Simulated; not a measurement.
# Kr³⁺ in [Ar] 3d10 4s2 4p3: an all-electron calculation

Wanted: eigenvalues, radial structure and energy terms of the krypton ion Kr3+.

Program: a radial shooting solver on a logarithmic mesh, Libxc functionals. Level of theory: Dirac Kohn-Sham, PBEsol, spin-unpolarised, spherical densities, finite nucleus; open shells fill j = l - 1/2 first. These are calculated values, not measurements, unless marked.

## 1. The atom as given

* element: krypton (Z = 36)
* charge: +3
* electrons: 33
* configuration: [Ar] 3d10 4s2 4p3
* nuclear rms radius: 4.1884 fm

## 2. The calculation

Settings of this run:

```text
Z 36
configuration [Ar] 3d10 4s2 4p3 5s0 4d0
relativity Dirac
functional pbe_sol,pbe_sol
spin unpolarised
j_filling energy
nucleus finite rms 4.1884 fm
c 137.035999084
```

Run with:

```sh
$ python run_ks.py task.json out
```

This one command runs every case of the session in turn.

What does the calculation give?

As calculated:

```
                        quantity                   value
                    total energy     -2785.88801 hartree
exchange-correlation share of it                  3.36 %
                            −T/E                  1.0269
          highest occupied level       4p3/2, -42.956 eV
    most extended occupied level  4p3/2, <r> = 1.67 bohr
 radius at density 0.001 e/bohr³               3.25 bohr
    maxima of the radial density                       3
         ionisation energy, NIST          50.9 (exp.) eV
```

**Reading.** The radial density shows 3 maxima for 4 occupied principal shells; where shells overlap, one shows as a shoulder or not at all. −T/E is 1.027: with relativity the kinetic term as defined here no longer equals −E. The top level binds by 42.956 eV, 84 % of the NIST ionisation energy of 50.9 eV; the potential of a semilocal functional falls off too fast, so its top eigenvalue is too shallow. Spin polarisation and multiplet splitting are left out.

**Sources of the measured values.**

NIST reports: ionisation energy of Kr³⁺ 50.85 ± 0.11 eV.

Timing: the run behind this took 0.11 s of wall time on one thread (processor not recorded).
